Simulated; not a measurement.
# Li3Al: further runs on a relaxed guess, part 4 of 4

Aim: for this structure of Li3Al, see whether it has a gap, which orbitals make up the states near it and how charge is shared, tighten the relaxation, compute its phonons and get its elastic tensor.

DFT PBE, scalar-relativistic, plane waves, PAW. The steps go on from the part before.

**5. Strained cells: the elastic tensor**

Input file input.yaml:

```yaml
crystal:
  lattice:
    - [2.9067982666, 0.0, 0.0]
    - [-1.4533991333, 2.5173611426, 0.0]
    - [0.0, 0.0, 9.718330097]
  atoms:
    - { symbol: Li, position: [0.0, 0.0, 0.5] }
    - { symbol: Li, position: [0.6666666667, 0.3333333333, 0.2367457877] }
    - { symbol: Li, position: [0.6666666667, 0.3333333333, 0.7632542123] }
    - { symbol: Al, position: [0.0, 0.0, 0.0] }
basis:
  ecutwfc: 420
kpoints:
  mp_grid: { grid: [18, 18, 6] }
hamiltonian:
  xc: pbe
scf:
  occupations: { method: fermi_dirac, width: 0.15 }
output:
  forces: true
  stress: true
  eigenvalues: true
elastic:
  mode: relaxed_ion
  amplitude: 0.005
  stencil: two_point
```

Launch:

```sh
$ dft run input.yaml --threads 1 --pin off --max-ram 2560MiB --backend cpu --events-out ev --progress --plain --runs-dir out
```

What it wrote:

```text
Warning: RAYON_NUM_THREADS=1 ignored (pool sized by the plan → 1); use --threads N
band count auto-derived: 11 (N_el = 12.0; filled up to band 6; 10 by the electrons, moments and atoms)
Engine: dft, x86_64-unknown-linux-gnu
Pseudopotentials: kind: paw
Pseudopotential: Li, paw, valence charge 3, recommended cutoff 420 eV (normal), Li.paw
Pseudopotential: Al, paw, valence charge 3, recommended cutoff 420 eV (normal), Al.paw
Functional definition: PBE
  parameter kappa = 0.804
  parameter beta = 0.06672455060314922
  exchange = pbe_x(kappa = kappa, mu = beta*pi^2/3)
  correlation = pbe_c(beta = beta)
Crystal: 4 atoms, lattice volume = 71.114 Å³
Basis set: ecut = 420 eV, 1389 PW (Γ), exchange–correlation on 40×40×144 points (8 copies of the dense FFT grid, shifted against one another)
Bands: 11, of which v1, the nominal top of the filled ones, is band 6 counted from 1 (5 counted from 0)
Symmetry: 12 space group operations
Space group: P-6m2 (ITA 187), of the structure as read, at distance tolerance 4.1e-5 Å
k-points: 148 of 1944 (time reversal used)
Non-local potential: Li, projectors of the file, l = 0: 3, l = 1: 2, l = 2: 1
Non-local potential: Al, projectors of the file, l = 0: 2, l = 1: 2, l = 2: 1
PAW form: soft (Blöchl's): semilocal exchange-correlation on the pseudo side does not see the compensation charge
PAW one-centre angular grid: Li, 110 points (default); XC on 64 Gauss nodes
PAW one-centre angular grid: Al, 110 points (default); XC on 64 Gauss nodes
Initial density: superposition of atomic densities (neutral atoms: chi_scale 0, normalization atom), corrected by the library's trained network
Initial wavefunctions: pseudopotential atomic-orbital guess
Functional: x = pbe(κ = 0.804, μ = 0.2195149727645171), c = pbe(β = 0.06672455060314922)
SCF iter   1: F=—  HF=-1151.813346 eV  |F-HF|=—  |Δ(HF+E_count)|=         —  Δρ=2.41e-3  dr2=5.29e-2  ethr=1.77e-3  ⟨swp⟩=5.2  Hψ=9979  notcnv=0
preconditioner: auto → none  [metal: Δε(μ)=0.015 eV  Ē_g=6.265 eV  σ=0.150 eV  W_gap=0.02  n_scr=6 (ndim 8)  ℏωp=10.8 eV  f_vac=0.000  D(μ)=1.53/eV (n_scr^D=6)  sad-step TF]
SCF iter   2: F=—  HF=-1151.810846 eV  |F-HF|=—  |Δ(HF+E_count)|=   2.50e-3  Δρ=1.81e-3  dr2=2.95e-2  ethr=4.41e-4  ⟨swp⟩=1.0  Hψ=2813  notcnv=0
SCF iter   3: F=—  HF=-1151.807572 eV  |F-HF|=—  |Δ(HF+E_count)|=   3.27e-3  Δρ=3.54e-4  dr2=5.81e-4  ethr=2.46e-4  ⟨swp⟩=1.0  Hψ=1628  notcnv=0
SCF iter   4: F=—  HF=-1151.807563 eV  |F-HF|=—  |Δ(HF+E_count)|=   9.71e-6  Δρ=1.09e-4  dr2=1.04e-4  ethr=4.84e-6  ⟨swp⟩=1.0  Hψ=1630  notcnv=0
SCF iter   5: F=—  HF=-1151.807555 eV  |F-HF|=—  |Δ(HF+E_count)|=   7.97e-6  Δρ=3.42e-5  dr2=3.70e-6  ethr=8.67e-7  ⟨swp⟩=1.0  Hψ=1628  notcnv=0
SCF iter   6: F=—  HF=-1151.807534 eV  |F-HF|=—  |Δ(HF+E_count)|=   2.05e-5  Δρ=1.05e-5  dr2=3.43e-7  ethr=3.09e-8  ⟨swp⟩=1.1  Hψ=1641  notcnv=0
SCF iter   7: F=—  HF=-1151.807534 eV  |F-HF|=—  |Δ(HF+E_count)|=   4.86e-7  Δρ=1.65e-6  dr2=1.62e-9  ethr=2.86e-9  ⟨swp⟩=1.0  Hψ=1628  notcnv=0
SCF iter   8: F=—  HF=-1151.807534 eV  |F-HF|=—  |Δ(HF+E_count)|=   1.63e-9  Δρ=2.42e-7  dr2=5.16e-11  ethr=1.35e-11  ⟨swp⟩=2.1  Hψ=2061  notcnv=0
SCF iter   9: F=—  HF=-1151.807534 eV  |F-HF|=—  |Δ(HF+E_count)|=  2.21e-11  Δρ=2.22e-8  dr2=2.84e-13  ethr=4.30e-13 (applied; sched 1.00e-12)  ⟨swp⟩=2.0  Hψ=2034  notcnv=0
SCF iter  10: F=-1151.807534 eV  HF=-1151.807534 eV  |F-HF|=2.27e-13  |Δ(HF+E_count)|=  6.82e-13  Δρ=2.19e-9  dr2=3.33e-15  ethr=1.00e-12  ⟨swp⟩=4.0  Hψ=4575  notcnv=0
the search or the solves at the SCF's close seem to have found levels that the self-consistency loop had missed (the run counts 1). By its estimate they hold under 1e-12 electrons; where the run keeps them, the occupations were computed again with them
SCF 1 converged in 10 iterations: F = -1151.807534 eV  dr2 = 3.33e-15
Crystal: 4 atoms, lattice volume = 70.758 Å³
Basis set: ecut = 420 eV, 1381 PW (Γ), exchange–correlation on 40×40×144 points (8 copies of the dense FFT grid, shifted against one another)
Symmetry: 4 space group operations
k-points: 364 of 1944 (time reversal used)
Initial density: handed on by an earlier stage of this run
Initial wavefunctions: pseudopotential atomic-orbital guess (no wavefunctions were taken with the density)
iter 1 solved again at ethr=7.89e-6 eV; its pass at ethr=3.10e-3 eV (dr2=9.47e-4 eV) is discarded
SCF iter   1: F=—  HF=-1151.805567 eV  |F-HF|=—  |Δ(HF+E_count)|=         —  Δρ=2.46e-3  dr2=9.37e-4  ethr=7.89e-6  ⟨swp⟩=1.6  Hψ=31726  notcnv=0
preconditioner: auto → none  [metal: Δε(μ)=0.012 eV  Ē_g=6.310 eV  σ=0.150 eV  W_gap=0.02  n_scr=6 (ndim 8)  ℏωp=10.8 eV  f_vac=0.000  D(μ)=1.54/eV (n_scr^D=6)]
SCF iter   2: F=—  HF=-1151.806793 eV  |F-HF|=—  |Δ(HF+E_count)|=   1.23e-3  Δρ=1.24e-3  dr2=2.26e-4  ethr=7.81e-6  ⟨swp⟩=1.0  Hψ=4004  notcnv=0
SCF iter   3: F=—  HF=-1151.807269 eV  |F-HF|=—  |Δ(HF+E_count)|=   4.76e-4  Δρ=1.48e-4  dr2=2.47e-4  ethr=1.89e-6  ⟨swp⟩=2.0  Hψ=5218  notcnv=0
SCF iter   4: F=—  HF=-1151.807245 eV  |F-HF|=—  |Δ(HF+E_count)|=   2.39e-5  Δρ=5.39e-5  dr2=2.43e-6  ethr=1.89e-6  ⟨swp⟩=1.0  Hψ=4004  notcnv=0
SCF iter   5: F=—  HF=-1151.807228 eV  |F-HF|=—  |Δ(HF+E_count)|=   1.68e-5  Δρ=1.92e-5  dr2=1.05e-7  ethr=2.03e-8  ⟨swp⟩=1.5  Hψ=4802  notcnv=0
SCF iter   6: F=—  HF=-1151.807229 eV  |F-HF|=—  |Δ(HF+E_count)|=   4.72e-7  Δρ=1.49e-6  dr2=2.93e-9  ethr=8.75e-10  ⟨swp⟩=2.5  Hψ=5753  notcnv=0
SCF iter   7: F=—  HF=-1151.807229 eV  |F-HF|=—  |Δ(HF+E_count)|=  1.93e-10  Δρ=3.35e-7  dr2=4.09e-11  ethr=2.44e-11  ⟨swp⟩=1.1  Hψ=4133  notcnv=0
SCF iter   8: F=—  HF=-1151.807229 eV  |F-HF|=—  |Δ(HF+E_count)|=  3.87e-11  Δρ=3.68e-8  dr2=9.71e-13  ethr=3.41e-13 (applied; sched 1.00e-12)  ⟨swp⟩=2.5  Hψ=6636  notcnv=0
SCF iter   9: F=-1151.807229 eV  HF=-1151.807229 eV  |F-HF|=4.55e-13  |Δ(HF+E_count)|=  1.14e-12  Δρ=3.51e-9  dr2=8.68e-15  ethr=1.00e-12  ⟨swp⟩=3.9  Hψ=10976  notcnv=0
SCF 2 converged in 9 iterations: F = -1151.807229 eV  dr2 = 8.68e-15
relax step   1: F+E_penalty+E_count = -1151.80722858 eV  Δ(F+E_penalty+E_count) = +0.000e0 eV  max|allowed force component| = 6.744e-3 eV/Å  Δτ_max = 0.0000 Å  (9 SCF iters, accepted)
Initial wavefunctions: those handed on with the density
iter 1 solved again at ethr=2.06e-6 eV; its pass at ethr=3.10e-3 eV (dr2=2.48e-4 eV) is discarded
SCF iter   1: F=—  HF=-1151.807304 eV  |F-HF|=—  |Δ(HF+E_count)|=         —  Δρ=1.60e-4  dr2=2.49e-4  ethr=2.06e-6  ⟨swp⟩=1.1  Hψ=26250  notcnv=0
preconditioner: auto → none  [metal: Δε(μ)=0.012 eV  Ē_g=6.308 eV  σ=0.150 eV  W_gap=0.02  n_scr=6 (ndim 8)  ℏωp=10.8 eV  f_vac=0.000  D(μ)=1.54/eV (n_scr^D=6)]
SCF iter   2: F=—  HF=-1151.807343 eV  |F-HF|=—  |Δ(HF+E_count)|=   3.87e-5  Δρ=2.15e-4  dr2=6.55e-4  ethr=2.06e-6  ⟨swp⟩=1.1  Hψ=4023  notcnv=0  recentre
SCF iter   3: F=—  HF=-1151.807281 eV  |F-HF|=—  |Δ(HF+E_count)|=   6.18e-5  Δρ=4.47e-5  dr2=1.49e-6  ethr=2.06e-6  ⟨swp⟩=1.0  Hψ=4004  notcnv=0
SCF iter   4: F=—  HF=-1151.807264 eV  |F-HF|=—  |Δ(HF+E_count)|=   1.69e-5  Δρ=4.29e-6  dr2=2.10e-8  ethr=1.24e-8  ⟨swp⟩=2.3  Hψ=5126  notcnv=0
SCF iter   5: F=—  HF=-1151.807264 eV  |F-HF|=—  |Δ(HF+E_count)|=  1.13e-10  Δρ=1.45e-6  dr2=1.90e-9  ethr=1.75e-10  ⟨swp⟩=1.5  Hψ=4342  notcnv=0
SCF iter   6: F=—  HF=-1151.807264 eV  |F-HF|=—  |Δ(HF+E_count)|=  5.15e-10  Δρ=2.57e-7  dr2=1.59e-10  ethr=1.58e-11  ⟨swp⟩=2.0  Hψ=4646  notcnv=0
SCF iter   7: F=—  HF=-1151.807264 eV  |F-HF|=—  |Δ(HF+E_count)|=  2.73e-11  Δρ=6.93e-8  dr2=3.48e-12  ethr=1.32e-12  ⟨swp⟩=1.3  Hψ=4147  notcnv=0
SCF iter   8: F=-1151.807264 eV  HF=-1151.807264 eV  |F-HF|=2.27e-13  |Δ(HF+E_count)|=  1.14e-12  Δρ=7.30e-9  dr2=3.22e-14  ethr=1.00e-12  ⟨swp⟩=2.6  Hψ=13295  notcnv=0
SCF 3 converged in 8 iterations: F = -1151.807264 eV  dr2 = 3.22e-14
relax step   2: F+E_penalty+E_count = -1151.80726426 eV  Δ(F+E_penalty+E_count) = -3.569e-5 eV  max|allowed force component| = 2.677e-3 eV/Å  Δτ_max = 0.0056 Å  (8 SCF iters, accepted)
SCF iter   1: F=—  HF=-1151.807294 eV  |F-HF|=—  |Δ(HF+E_count)|=         —  Δρ=7.42e-5  dr2=6.08e-5  ethr=3.09e-6  ⟨swp⟩=5.5  Hψ=19507  notcnv=0
preconditioner: auto → none  [metal: Δε(μ)=0.010 eV  Ē_g=6.310 eV  σ=0.150 eV  W_gap=0.02  n_scr=6 (ndim 8)  ℏωp=10.8 eV  f_vac=0.000  D(μ)=1.54/eV (n_scr^D=6)]
SCF iter   2: F=—  HF=-1151.807287 eV  |F-HF|=—  |Δ(HF+E_count)|=   7.10e-6  Δρ=1.06e-4  dr2=1.63e-4  ethr=5.06e-7  ⟨swp⟩=1.0  Hψ=6916  notcnv=0
SCF iter   3: F=—  HF=-1151.807271 eV  |F-HF|=—  |Δ(HF+E_count)|=   1.52e-5  Δρ=1.34e-5  dr2=1.44e-7  ethr=5.06e-7  ⟨swp⟩=1.0  Hψ=4004  notcnv=0
SCF iter   4: F=—  HF=-1151.807271 eV  |F-HF|=—  |Δ(HF+E_count)|=   3.47e-7  Δρ=1.67e-6  dr2=5.67e-9  ethr=1.20e-9  ⟨swp⟩=2.0  Hψ=4623  notcnv=0
SCF iter   5: F=—  HF=-1151.807271 eV  |F-HF|=—  |Δ(HF+E_count)|=  7.11e-10  Δρ=6.98e-7  dr2=6.09e-10  ethr=4.72e-11  ⟨swp⟩=1.7  Hψ=4584  notcnv=0
SCF iter   6: F=—  HF=-1151.807271 eV  |F-HF|=—  |Δ(HF+E_count)|=  7.19e-11  Δρ=1.92e-7  dr2=9.89e-11  ethr=5.08e-12  ⟨swp⟩=1.9  Hψ=4886  notcnv=0
SCF iter   7: F=—  HF=-1151.807271 eV  |F-HF|=—  |Δ(HF+E_count)|=  1.77e-11  Δρ=3.94e-8  dr2=3.75e-12  ethr=8.24e-13 (applied; sched 1.00e-12)  ⟨swp⟩=1.0  Hψ=4011  notcnv=0
SCF iter   8: F=-1151.807271 eV  HF=-1151.807271 eV  |F-HF|=0.00e0  |Δ(HF+E_count)|=  9.09e-13  Δρ=3.02e-9  dr2=1.79e-14  ethr=1.00e-12  ⟨swp⟩=3.0  Hψ=12942  notcnv=0
SCF 4 converged in 8 iterations: F = -1151.807271 eV  dr2 = 1.79e-14
relax step   3: F+E_penalty+E_count = -1151.80727111 eV  Δ(F+E_penalty+E_count) = -6.843e-6 eV  max|allowed force component| = 5.207e-4 eV/Å  Δτ_max = 0.0025 Å  (8 SCF iters, accepted)
[... 10 lines left out ...]
relax step   4: F+E_penalty+E_count = -1151.80727213 eV  Δ(F+E_penalty+E_count) = -1.018e-6 eV  max|allowed force component| = 1.488e-4 eV/Å  Δτ_max = 0.0021 Å  (8 SCF iters, accepted)
[... 8 lines left out ...]
relax step   5: F+E_penalty+E_count = -1151.80727215 eV  Δ(F+E_penalty+E_count) = -2.720e-8 eV  max|allowed force component| = 3.184e-4 eV/Å  Δτ_max = 0.0008 Å  (7 SCF iters, accepted)
[... 9 lines left out ...]
relax step   6: F+E_penalty+E_count = -1151.80727220 eV  Δ(F+E_penalty+E_count) = -4.500e-8 eV  max|allowed force component| = 7.004e-6 eV/Å  Δτ_max = 0.0001 Å  (8 SCF iters, accepted)
[... 25 lines left out ...]
relax step   1: F+E_penalty+E_count = -1151.80724388 eV  Δ(F+E_penalty+E_count) = +0.000e0 eV  max|allowed force component| = 6.690e-3 eV/Å  Δτ_max = 0.0000 Å  (9 SCF iters, accepted)
[... 11 lines left out ...]
relax step   2: F+E_penalty+E_count = -1151.80728811 eV  Δ(F+E_penalty+E_count) = -4.423e-5 eV  max|allowed force component| = 1.845e-4 eV/Å  Δτ_max = 0.0085 Å  (8 SCF iters, accepted)
[... 9 lines left out ...]
relax step   3: F+E_penalty+E_count = -1151.80728814 eV  Δ(F+E_penalty+E_count) = -2.664e-8 eV  max|allowed force component| = 5.814e-6 eV/Å  Δτ_max = 0.0001 Å  (7 SCF iters, accepted)
iter 1 solved again at ethr=2.55e-11 eV; its pass at ethr=3.10e-3 eV (dr2=3.06e-9 eV) is discarded
SCF iter   1: F=—  HF=-1151.807310 eV  |F-HF|=—  |Δ(HF+E_count)|=         —  Δρ=1.51e-6  dr2=3.25e-9  ethr=2.55e-11  ⟨swp⟩=1.9  Hψ=26321  notcnv=0
SCF iter   2: F=—  HF=-1151.807288 eV  |F-HF|=—  |Δ(HF+E_count)|=   2.23e-5  Δρ=1.12e-6  dr2=8.46e-9  ethr=2.55e-11  ⟨swp⟩=2.6  Hψ=6992  notcnv=0
SCF iter   3: F=—  HF=-1151.807288 eV  |F-HF|=—  |Δ(HF+E_count)|=  7.99e-10  Δρ=6.60e-7  dr2=6.58e-10  ethr=2.55e-11  ⟨swp⟩=1.0  Hψ=4010  notcnv=0
SCF iter   4: F=—  HF=-1151.807288 eV  |F-HF|=—  |Δ(HF+E_count)|=  1.55e-11  Δρ=4.88e-7  dr2=3.82e-10  ethr=5.49e-12  ⟨swp⟩=1.0  Hψ=4004  notcnv=0
SCF iter   5: F=—  HF=-1151.807288 eV  |F-HF|=—  |Δ(HF+E_count)|=  1.18e-11  Δρ=3.38e-7  dr2=1.67e-10  ethr=3.18e-12  ⟨swp⟩=1.0  Hψ=4004  notcnv=0
SCF iter   6: F=—  HF=-1151.807288 eV  |F-HF|=—  |Δ(HF+E_count)|=  1.36e-12  Δρ=2.46e-7  dr2=8.58e-11  ethr=1.40e-12  ⟨swp⟩=1.0  Hψ=4004  notcnv=0
SCF iter   7: F=—  HF=-1151.807288 eV  |F-HF|=—  |Δ(HF+E_count)|=  2.05e-12  Δρ=1.82e-7  dr2=4.64e-11  ethr=7.15e-13 (applied; sched 1.00e-12)  ⟨swp⟩=1.0  Hψ=4004  notcnv=0
SCF iter   8: F=—  HF=-1151.807288 eV  |F-HF|=—  |Δ(HF+E_count)|=  2.27e-12  Δρ=9.62e-8  dr2=1.26e-11  ethr=3.87e-13 (applied; sched 1.00e-12)  ⟨swp⟩=1.0  Hψ=4004  notcnv=0
SCF iter   9: F=—  HF=-1151.807288 eV  |F-HF|=—  |Δ(HF+E_count)|=  4.55e-13  Δρ=5.74e-8  dr2=4.43e-12  ethr=1.05e-13 (applied; sched 1.00e-12)  ⟨swp⟩=1.0  Hψ=4004  notcnv=0
SCF iter  10: F=-1151.807288 eV  HF=-1151.807288 eV  |F-HF|=2.27e-13  |Δ(HF+E_count)|=  4.55e-13  Δρ=2.41e-9  dr2=2.67e-15  ethr=1.00e-12  ⟨swp⟩=2.9  Hψ=13207  notcnv=0
SCF 12 converged in 10 iterations: F = -1151.807288 eV  dr2 = 2.67e-15
iter 1 solved again at ethr=4.34e-5 eV; its pass at ethr=3.10e-3 eV (dr2=5.21e-3 eV) is discarded
SCF iter   1: F=—  HF=-1151.805971 eV  |F-HF|=—  |Δ(HF+E_count)|=         —  Δρ=2.54e-3  dr2=4.61e-3  ethr=4.34e-5  ⟨swp⟩=1.2  Hψ=12745  notcnv=0
preconditioner: auto → none  [metal: Δε(μ)=0.011 eV  Ē_g=6.302 eV  σ=0.150 eV  W_gap=0.02  n_scr=6 (ndim 8)  ℏωp=10.8 eV  f_vac=0.000  D(μ)=1.55/eV (n_scr^D=6)]
SCF iter   2: F=—  HF=-1151.807290 eV  |F-HF|=—  |Δ(HF+E_count)|=   1.32e-3  Δρ=1.40e-3  dr2=6.23e-3  ethr=3.84e-5  ⟨swp⟩=1.4  Hψ=1779  notcnv=0
SCF iter   3: F=—  HF=-1151.806912 eV  |F-HF|=—  |Δ(HF+E_count)|=   3.78e-4  Δρ=1.08e-3  dr2=8.73e-4  ethr=3.84e-5  ⟨swp⟩=1.0  Hψ=1629  notcnv=0
SCF iter   4: F=—  HF=-1151.807115 eV  |F-HF|=—  |Δ(HF+E_count)|=   2.03e-4  Δρ=4.63e-4  dr2=4.59e-5  ethr=7.27e-6  ⟨swp⟩=1.0  Hψ=1628  notcnv=0
SCF iter   5: F=—  HF=-1151.807159 eV  |F-HF|=—  |Δ(HF+E_count)|=   4.34e-5  Δρ=7.69e-5  dr2=1.03e-6  ethr=3.82e-7  ⟨swp⟩=2.0  Hψ=2244  notcnv=0
SCF iter   6: F=—  HF=-1151.807159 eV  |F-HF|=—  |Δ(HF+E_count)|=   1.41e-7  Δρ=5.48e-6  dr2=5.00e-9  ethr=8.62e-9  ⟨swp⟩=2.0  Hψ=2120  notcnv=0
SCF iter   7: F=—  HF=-1151.807159 eV  |F-HF|=—  |Δ(HF+E_count)|=   1.52e-8  Δρ=3.99e-7  dr2=5.54e-11  ethr=4.17e-11  ⟨swp⟩=2.1  Hψ=2451  notcnv=0
SCF iter   8: F=—  HF=-1151.807159 eV  |F-HF|=—  |Δ(HF+E_count)|=  6.91e-11  Δρ=3.13e-8  dr2=1.47e-12  ethr=4.62e-13 (applied; sched 1.00e-12)  ⟨swp⟩=2.3  Hψ=2501  notcnv=0
SCF iter   9: F=-1151.807159 eV  HF=-1151.807159 eV  |F-HF|=4.55e-13  |Δ(HF+E_count)|=  2.27e-13  Δρ=2.69e-9  dr2=4.49e-15  ethr=1.00e-12  ⟨swp⟩=4.0  Hψ=4616  notcnv=0
SCF 13 converged in 9 iterations: F = -1151.807159 eV  dr2 = 4.49e-15
relax step   1: F+E_penalty+E_count = -1151.80715872 eV  Δ(F+E_penalty+E_count) = +0.000e0 eV  max|allowed force component| = 9.910e-3 eV/Å  Δτ_max = 0.0000 Å  (9 SCF iters, accepted)
iter 1 solved again at ethr=1.90e-5 eV; its pass at ethr=3.10e-3 eV (dr2=2.28e-3 eV) is discarded
SCF iter   1: F=—  HF=-1151.807414 eV  |F-HF|=—  |Δ(HF+E_count)|=         —  Δρ=4.17e-4  dr2=2.29e-3  ethr=1.90e-5  ⟨swp⟩=1.0  Hψ=10696  notcnv=0
preconditioner: auto → none  [metal: Δε(μ)=0.026 eV  Ē_g=6.302 eV  σ=0.150 eV  W_gap=0.04  n_scr=6 (ndim 8)  ℏωp=10.8 eV  f_vac=0.000  D(μ)=1.55/eV (n_scr^D=6)]
SCF iter   2: F=—  HF=-1151.807785 eV  |F-HF|=—  |Δ(HF+E_count)|=   3.71e-4  Δρ=6.54e-4  dr2=6.23e-3  ethr=1.90e-5  ⟨swp⟩=1.1  Hψ=1637  notcnv=0  recentre
SCF iter   3: F=—  HF=-1151.807193 eV  |F-HF|=—  |Δ(HF+E_count)|=   5.92e-4  Δρ=5.23e-5  dr2=4.26e-6  ethr=1.90e-5  ⟨swp⟩=1.0  Hψ=1629  notcnv=0
SCF iter   4: F=—  HF=-1151.807171 eV  |F-HF|=—  |Δ(HF+E_count)|=   2.20e-5  Δρ=6.68e-6  dr2=5.88e-8  ethr=3.55e-8  ⟨swp⟩=1.9  Hψ=1850  notcnv=0
Step cancelled. What follows is not a result of the run: it is the report of the last solve that finished, which converged after 9 SCF iterations.
Free energy (F): -1151.807159 eV
Harris-Foulkes:  -1151.807159 eV  (|F-HF|=4.55e-13)
Internal energy: -1151.689876 eV  (E = F + TS)
E sigma→0 (E₀):  -1151.748517 eV
Entropy (-TS):   -0.117283 eV (-29.321 meV/atom)
Fermi energy:    2.779798 eV
--- Per-component energies (eV) ---
  E_band       = -259.615597
  E_kinetic    = 86.297817
  E_local      = -378.102725  (includes V_loc(G=0)·N_el)
  E_nonlocal   = -89.040658
  E_hartree    = 115.391122
  E_xc         = -69.994778
  E_vxc        = -67.910791  (∫ρ·V_xc dr)
  E_paw        = -530.397447  (= ΣΔE_a)
  E_vpaw       = -41.641526  (= ΣTr[D̂ρ^β])
  E_aug_tail   = 0.000043  (compensation charges beyond the density's cutoff)
  E_ewald      = -285.843249
  E_smearing   = -0.117283  (= −TS)
  E_closure    = 0.000000  (closes the sum)
  Σ components = -1151.807159   (vs F -1151.807159, Δ=0.00e0)
--- Forces (eV/Å), atoms counted from 1 ---
  atom   1  Li     0.00000000     0.00000000     0.00000000
  atom   2  Li     0.00000000     0.00000000     0.00991014
  atom   3  Li     0.00000000     0.00000000    -0.00991014
  atom   4  Al     0.00000000    -0.00000000     0.00000000
  max |Σ_I F_I| component: 1.73e-17 eV/Å
End of that report.
Error: SIGTERM received: cancelled by the caller after 4 completed SCF iterations
```

It took 9.4 min on 1 thread of Intel Xeon at 2.50GHz (Skylake/Cascade Lake), shared host.

Time ran out before the run ended; nothing from it is used below.

**6. Outcome**

This closing draws on all 4 parts.

```
                 quantity                 value
                      gap          none (metal)
states at the Fermi level  1.46 per eV per cell
       optical modes at Γ        77 to 350 cm⁻¹
```

Bands cross the Fermi level: a metal at this level of theory. Of the projected weight within 0.25 eV of the Fermi level, the largest part is Li 2s (47 %) and Al 3p (45 %). The projections leave out shells that the potentials don't hold, such as empty d states. All optical modes at Γ are real, so no distortion that keeps the cell lowers the energy to second order; that says nothing of other wave vectors. In a metal such response values depend on mesh and smearing, which were not converged here.
